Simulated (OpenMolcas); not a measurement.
# Er³⁺ among point charges: CASSCF levels and susceptibility

How does a field of 8 point charges split the states of Er³⁺, and what χT follows?

Method: state-averaged CASSCF, spin-orbit coupling by RASSI with atomic mean-field integrals. Code: OpenMolcas 26.06.

**1. Starting point**

```
Species                           : Er³⁺ (erbium, Z = 68, 65 electrons)
Basis                             : ANO-RCC-VDZP [7s6p4d2f1g], 68 functions
Scalar Hamiltonian                : DKH2, point nucleus
Inactive shells                   : 1s 2s 2p 3s 3p 3d 4s 4p 4d 5s 5p
Active space                      : 11 electrons in 7 orbitals (4f)
Some configurations of this space : 4f¹¹
Orbitals                          : optimised for the highest spin of each parity, averaged over all roots
```

The outer shells:

4f11
```
4f [↑↓][↑↓][↑↓][↑↓][↑ ][↑ ][↑ ]
```

The ion sits among 8 point charges of -1 e arranged as a cube (Oh), 2.21 Å from the ion.

Each step is its own input file, run in one work folder so that later steps find the files of earlier ones. Labels, J, g values, rates, χT and fits are worked out afterwards by a script from the matrices that RASSI stores. The input lists half of the charges; inversion (Group=XYZ) makes the rest.

**2. Basis and integrals**

The input, a.inp:

```
&GATEWAY
Coord
1

Er 0.0 0.0 0.0
Basis=ANO-RCC-VDZP
Group=XYZ
NoMove
AngMom=0.0 0.0 0.0
AMFI
XField
4 Angstrom 0
1.275944 1.275944 1.275944 -1.000000
1.275944 1.275944 -1.275944 -1.000000
1.275944 -1.275944 1.275944 -1.000000
1.275944 -1.275944 -1.275944 -1.000000
&SEWARD
```

The run is started by

```console
$ OMP_NUM_THREADS=1 MOLCAS_MEM=2252 MOLCAS_PROJECT=a pymolcas a.inp > a.log
```

Log:

```text
Basis set label: ER.ANO-RCC...7S6P4D2F1G.

      Electronic valence basis set:
      ------------------
      Associated Effective Charge  68.000000 au
      Associated Actual Charge     68.000000 au
      Nuclear Model: Point charge

      Shell  nPrim  nBasis  Cartesian Spherical Contaminant
         s      25       7        X
         p      22       6        X
         d      15       4                 X
         f      11       2                 X
         g       4       1                 X
                  Relativistic Douglas-Kroll-Hess integrals:
                    - DKH order of Hamiltonian: 2
                    - DKH order of Properties : 0
                  Atomic mean-field integrals
```

**3. Reference wave functions, quartets of odd parity, 35 roots**

The input, a.inp:

```
&RASSCF
FileOrb=start.orb
Symmetry=2
Spin=4
nActEl=11 0 0
Inactive=15 12
Ras2=0 7
CIRoot=35 35 1
SDav=35
CIMx=300
Iter=120 100
PrWF=0.3
OrbListing=Nothing
MaxOrb=0
>>> COPY $Project.JobIph JOB001
```

The run is started by

```console
$ OMP_NUM_THREADS=1 MOLCAS_MEM=2252 MOLCAS_PROJECT=a pymolcas a.inp > a.log
```

start.orb holds the contracted functions of the basis, ordered by shell, or the orbitals of the step before.

Log:

```text
Wave function specifications:
      -----------------------------

      Number of closed shell electrons          54
      Number of electrons in active shells      11
      Max number of holes in RAS1 space          0
      Max nr of electrons in RAS3 space          0
      Number of inactive orbitals               27
      Number of active orbitals                  7
      Number of secondary orbitals              34
      Spin quantum number                      1.5
      State symmetry                             2
Orbital specifications:
      -----------------------

      Symmetry species                           1   2
                                                ag  au
      Frozen orbitals                            0   0
      Inactive orbitals                         15  12
      Active orbitals                            0   7
      RAS1 orbitals                              0   0
      RAS2 orbitals                              0   7
      RAS3 orbitals                              0   0
      Secondary orbitals                        21  13
      Deleted orbitals                           0   0
      Number of basis functions                 36  32
      Number of CSFs                            35
      Number of root(s) required                35
      Iter CI   SX   CI       RASSCF       Energy    max ROT     max BLB   max BLB  Level Ln srch  Step   QN
          iter iter root      energy       change     param      element    value   shift minimum  type update
 Nr of preliminary CI iterations:   1
      Total energies have been shifted. Add               -13000.00 au
        1   1    8    0   -78.45973126    0.00E+00  -6.66E-02   14  27 2  3.74E-01*  0.00   0.00    SX    NO
        2   1    9    0   -78.49140546   -3.17E-02*  7.29E-02   16  29 2 -3.65E-01*  0.00   0.00    SX    NO
        3   1    8    0   -78.47042475    2.10E-02*  7.36E-02   14  27 2  4.10E-01*  0.00   0.00    SX    NO
        4   1    9    0   -78.47668945   -6.26E-03*  7.59E-02   16  29 2 -3.82E-01*  0.00   0.00    SX    NO
        5   1    8    0   -78.45545919    2.12E-02*  4.12E-02   16  29 2  4.33E-01*  0.00   0.49    SX   YES
        6   1    8    0   -78.61080485   -1.55E-01* -2.38E-03   16  29 2 -2.25E-02*  0.00   0.95    QN   YES
        7   1    7    0   -78.61133030   -5.25E-04*  5.28E-04   16  29 2  5.23E-03*  0.00   0.85    QN   YES
        8   1    6    0   -78.61135143   -2.11E-05* -3.38E-05   12  25 2  1.62E-04*  0.00   1.03    QN   YES
        9   1    5    0   -78.61135149   -6.37E-08*  4.23E-06   10  23 2  2.28E-05   0.00   1.09    QN   YES
       10   1    3    0   -78.61135149   -7.04E-10   2.65E-07   15  17 1  8.95E-07   0.00   1.01    QN   YES
      Convergence after 10 iterations
       11   1    3    0   -78.61135149    9.09E-12   2.65E-07   16  25 2 -1.52E-07   0.00   1.01    QN   YES
      Natural orbitals and occupation numbers for root  1
      sym 2:   1.529966   1.267444   1.680449   1.309396   1.899563   1.529745   1.783437
      Natural orbitals and occupation numbers for root  2
      sym 2:   1.709160   1.267444   1.568796   1.882179   1.288967   1.767050   1.516404
      Natural orbitals and occupation numbers for root  3
      sym 2:   1.728071   1.157584   1.294180   1.273881   1.900879   1.712453   1.932952
::    RASSCF root number  1 Total energy: -13078.69466385
::    RASSCF root number  2 Total energy: -13078.69466385
::    RASSCF root number  3 Total energy: -13078.69465163
::    RASSCF root number  4 Total energy: -13078.69465163
::    RASSCF root number  5 Total energy: -13078.69465163
::    RASSCF root number  6 Total energy: -13078.69377366
::    RASSCF root number  7 Total energy: -13078.69375638
::    RASSCF root number  8 Total energy: -13078.69375638
::    RASSCF root number  9 Total energy: -13078.69375638
::    RASSCF root number 10 Total energy: -13078.69366064
::    RASSCF root number 11 Total energy: -13078.69366064
::    RASSCF root number 12 Total energy: -13078.69366064
::    RASSCF root number 13 Total energy: -13078.69351529
::    RASSCF root number 14 Total energy: -13078.61169298
::    RASSCF root number 15 Total energy: -13078.61169298
::    RASSCF root number 16 Total energy: -13078.61169298
::    RASSCF root number 17 Total energy: -13078.61137941
::    RASSCF root number 18 Total energy: -13078.61133972
::    RASSCF root number 19 Total energy: -13078.61133972
::    RASSCF root number 20 Total energy: -13078.61133972
::    RASSCF root number 21 Total energy: -13078.61036537
::    RASSCF root number 22 Total energy: -13078.56509097
::    RASSCF root number 23 Total energy: -13078.56509097
::    RASSCF root number 24 Total energy: -13078.56509097
::    RASSCF root number 25 Total energy: -13078.56370167
::    RASSCF root number 26 Total energy: -13078.56370167
::    RASSCF root number 27 Total energy: -13078.56356630
::    RASSCF root number 28 Total energy: -13078.56356630
::    RASSCF root number 29 Total energy: -13078.56356630
::    RASSCF root number 30 Total energy: -13078.56336221
```

**4. Reference wave functions, doublets of odd parity, 112 roots**

The input, a.inp:

```
&RASSCF
FileOrb=start.orb
Symmetry=2
Spin=2
nActEl=11 0 0
Inactive=15 12
Ras2=0 7
CIRoot=112 112 1
SDav=112
CIMx=300
Iter=120 100
PrWF=0.3
OrbListing=Nothing
MaxOrb=0
CIOnly
>>> COPY $Project.JobIph JOB002
```

Log:

```text
Wave function specifications:
      -----------------------------

      Number of closed shell electrons          54
      Number of electrons in active shells      11
      Max number of holes in RAS1 space          0
      Max nr of electrons in RAS3 space          0
      Number of inactive orbitals               27
      Number of active orbitals                  7
      Number of secondary orbitals              34
      Spin quantum number                      0.5
      State symmetry                             2
Orbital specifications:
      -----------------------

      Symmetry species                           1   2
                                                ag  au
      Frozen orbitals                            0   0
      Inactive orbitals                         15  12
      Active orbitals                            0   7
      RAS1 orbitals                              0   0
      RAS2 orbitals                              0   7
      RAS3 orbitals                              0   0
      Secondary orbitals                        21  13
      Deleted orbitals                           0   0
      Number of basis functions                 36  32
      Number of CSFs                           112
      Number of root(s) required               112
      Iter CI   SX   CI       RASSCF       Energy    max ROT     max BLB   max BLB  Level Ln srch  Step   QN
          iter iter root      energy       change     param      element    value   shift minimum  type update
 Nr of preliminary CI iterations:   1
        1   1    0    0-13078.48645453    0.00E+00   0.00E+00   19  32 2 -1.08E-02*  0.00   0.00    SX    NO
      Natural orbitals and occupation numbers for root  1
      sym 2:   1.566642   1.585756   1.520992   1.596246   1.578567   1.553704   1.598094
      Natural orbitals and occupation numbers for root  2
      sym 2:   1.566631   1.552419   1.597965   1.521518   1.585814   1.596337   1.579317
      Natural orbitals and occupation numbers for root  3
      sym 2:   1.594227   1.568153   1.587076   1.580498   1.515966   1.591309   1.562770
::    RASSCF root number  1 Total energy: -13078.61287467
::    RASSCF root number  2 Total energy: -13078.61287467
::    RASSCF root number  3 Total energy: -13078.61287467
::    RASSCF root number  4 Total energy: -13078.61286759
::    RASSCF root number  5 Total energy: -13078.61286759
::    RASSCF root number  6 Total energy: -13078.61276754
::    RASSCF root number  7 Total energy: -13078.61276754
::    RASSCF root number  8 Total energy: -13078.61276754
::    RASSCF root number  9 Total energy: -13078.61274287
::    RASSCF root number 10 Total energy: -13078.61274287
::    RASSCF root number 11 Total energy: -13078.61274287
::    RASSCF root number 12 Total energy: -13078.58609351
::    RASSCF root number 13 Total energy: -13078.58609351
::    RASSCF root number 14 Total energy: -13078.58609351
::    RASSCF root number 15 Total energy: -13078.58586536
::    RASSCF root number 16 Total energy: -13078.58586536
::    RASSCF root number 17 Total energy: -13078.58574969
::    RASSCF root number 18 Total energy: -13078.58574969
::    RASSCF root number 19 Total energy: -13078.58574969
::    RASSCF root number 20 Total energy: -13078.58561230
::    RASSCF root number 21 Total energy: -13078.57197413
::    RASSCF root number 22 Total energy: -13078.57197413
::    RASSCF root number 23 Total energy: -13078.57197413
::    RASSCF root number 24 Total energy: -13078.57187921
::    RASSCF root number 25 Total energy: -13078.57187921
::    RASSCF root number 26 Total energy: -13078.57187921
::    RASSCF root number 27 Total energy: -13078.57135813
::    RASSCF root number 28 Total energy: -13078.57110140
::    RASSCF root number 29 Total energy: -13078.57110140
::    RASSCF root number 30 Total energy: -13078.57110140
```

CIOnly: the orbitals of an earlier block are kept, and only the CI is solved.

(Part 1 of 2 ends here.)

Time and hardware: the OpenMolcas run behind this took 28 s on one thread of Arm Neoverse V1. The host was shared with other jobs.
